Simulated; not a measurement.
# KCoF3: a trial structure relaxed, part 2 of 2

Aim: relax KCoF3 from this start, structure reported for this formula (Pm-3m, No. 221), and see where it ends.

DFT PBE, scalar-relativistic, plane waves, PAW.

## (4) Changing settings: ecutrho_ratio 8, occupations.method tetrahedron, width left out

File input.yaml:

```yaml
crystal:
  lattice:
    - [4.1085695133, 0.0, 0.0]
    - [0.0, 4.1085695133, 0.0]
    - [0.0, 0.0, 4.1085695133]
  atoms:
    - { symbol: K, position: [0.0, 0.0, 0.0] }
    - { symbol: Co, position: [0.5, 0.5, 0.5], spin: 2.82 }
    - { symbol: F, position: [0.0, 0.5, 0.5] }
    - { symbol: F, position: [0.5, 0.0, 0.5] }
    - { symbol: F, position: [0.5, 0.5, 0.0] }
basis:
  ecutwfc: 420
  ecutrho_ratio: 8
kpoints:
  mp_grid: { grid: [10, 10, 10] }
hamiltonian:
  xc: pbe
scf:
  occupations: { method: tetrahedron }
output:
  forces: true
  eigenvalues: true
  stress: true
magnetization:
  spin_polarized: true
```

Run with:

```console
$ dft run input.yaml --threads 1 --pin off --max-ram 2560MiB --backend cpu --events-out ev --progress --plain --runs-dir out
```

The program printed, shortened:

```text
Warning: output.forces, output.stress, relax.cell or npt_langevin: where a Kohn–Sham band that disperses or a degenerate level is filled in part under the method tetrahedron, the forces or the stress that this run publishes need not agree with its energy (scf.occupations.method in the [...]
Warning: RAYON_NUM_THREADS=1 ignored (pool sized by the plan → 1); use --threads N
[...]
Pseudopotentials: kind: paw
Pseudopotential: K, paw, valence charge 9, recommended cutoff 420 eV (normal), K.paw
Pseudopotential: Co, paw, valence charge 17, recommended cutoff 420 eV (normal), Co.paw
Pseudopotential: F, paw, valence charge 7, recommended cutoff 420 eV (normal), F.paw
Functional definition: PBE
[...]
Crystal: 5 atoms, lattice volume = 69.354 Å³
Basis set: ecut = 420 eV, 1357 PW (Γ), exchange–correlation on 80×80×80 points (8 copies of the dense FFT grid, shifted against one another)
Bands: 30, of which v1, the nominal top of the filled ones, is band 24 counted from 1 (23 counted from 0)
Symmetry: 48 space group operations
[...]
Magnetization: 3.0000 μB (25.0000 up, 22.0000 down)
Absolute magnetization: 3.0189 μB (∫|ρ↑−ρ↓|, with the PAW one-centre terms)
Spin contamination: 0.0043 ħ² per cell (⟨S²⟩ above its minimum at these occupations)
Per-site moments (μB) at R_I (Å): [(-0.0009819163903232134, 1.1983939125801817), (2.574886619276761, 0.847392462118125), (0.08889283430449302, 0.847392462118125), (0.08889283430449255, 0.847392462118125), (0.088892834304492, 0.847392462118125)]
Free energy (F): -9091.529043 eV
[...]
E sigma→0 (E₀):  -9091.529043 eV
Entropy (-TS):   -0.000434 eV (-0.087 meV/atom)
Fermi energy:    6.645456 eV
[...]
--- Forces (eV/Å), atoms counted from 1 ---
  atom   1  K      0.00000000     0.00000000     0.00000000
  atom   2  Co     0.00000000    -0.00000000     0.00000000
  atom   3  F      0.00000000    -0.00000000     0.00000000
  atom   4  F      0.00000000    -0.00000000     0.00000000
  atom   5  F      0.00000000    -0.00000000     0.00000000
[...]
--- Stress (GPa, compression-positive) ---
       -0.033215       0.000000       0.000000
        0.000000      -0.033215      -0.000000
        0.000000      -0.000000      -0.033215
  P = ⅓ Tr σ = -0.0332 GPa (-0.332 kbar)
--- Band table (eV; the first three rows and the last of 112) ---
[...]
```

It took 20 s on 1 thread of Arm Neoverse V2, shared host; peak memory 0.51 GiB.

```csv
run,ending,energy change,pressure (GPa),gap (eV),abs. moment (μB),force (eV/Å),cycles,time
step 3,converged,0,0.0,0.00,3.02,0.00,-,90 s
variant,converged,+0.1 meV/atom (σ→0),0.0,0.00,3.02,0.00,14,20 s
```

Changing the numerical grids and smearing leaves the energy as it was (+0.1 meV/atom).

## (5) Results

The summary covers parts 1 to 2. Changes of volume or cell count from the first structure of part 1.

Formation energies count from the elements, computed with the same settings in runs not shown here.

```
                          quantity                                                                      value
                              cell  a = 4.109 Å, b = 4.109 Å, c = 4.109 Å, α = 90.00°, β = 90.00°, γ = 90.00°
                       space group                                                            Pm-3m (No. 221)
                            volume                                                              13.87 Å³/atom
                   gap on the mesh                                                               none (metal)
formation energy from the elements                                                             -2.163 eV/atom
                    largest moment                                                                    2.57 μB
```

The space group stayed Pm-3m, and from the first guess the volume went from 13.49 to 13.87 Å³/atom. With -2.16 eV/atom it lies under the elements, which doesn't yet make it stable against other compounds of them. With one magnetic atom in the cell only ferromagnetic order fits, and no U was applied, so an antiferromagnetic state was not tested. Without a U such compounds often come out metallic though many are antiferromagnetic insulators.
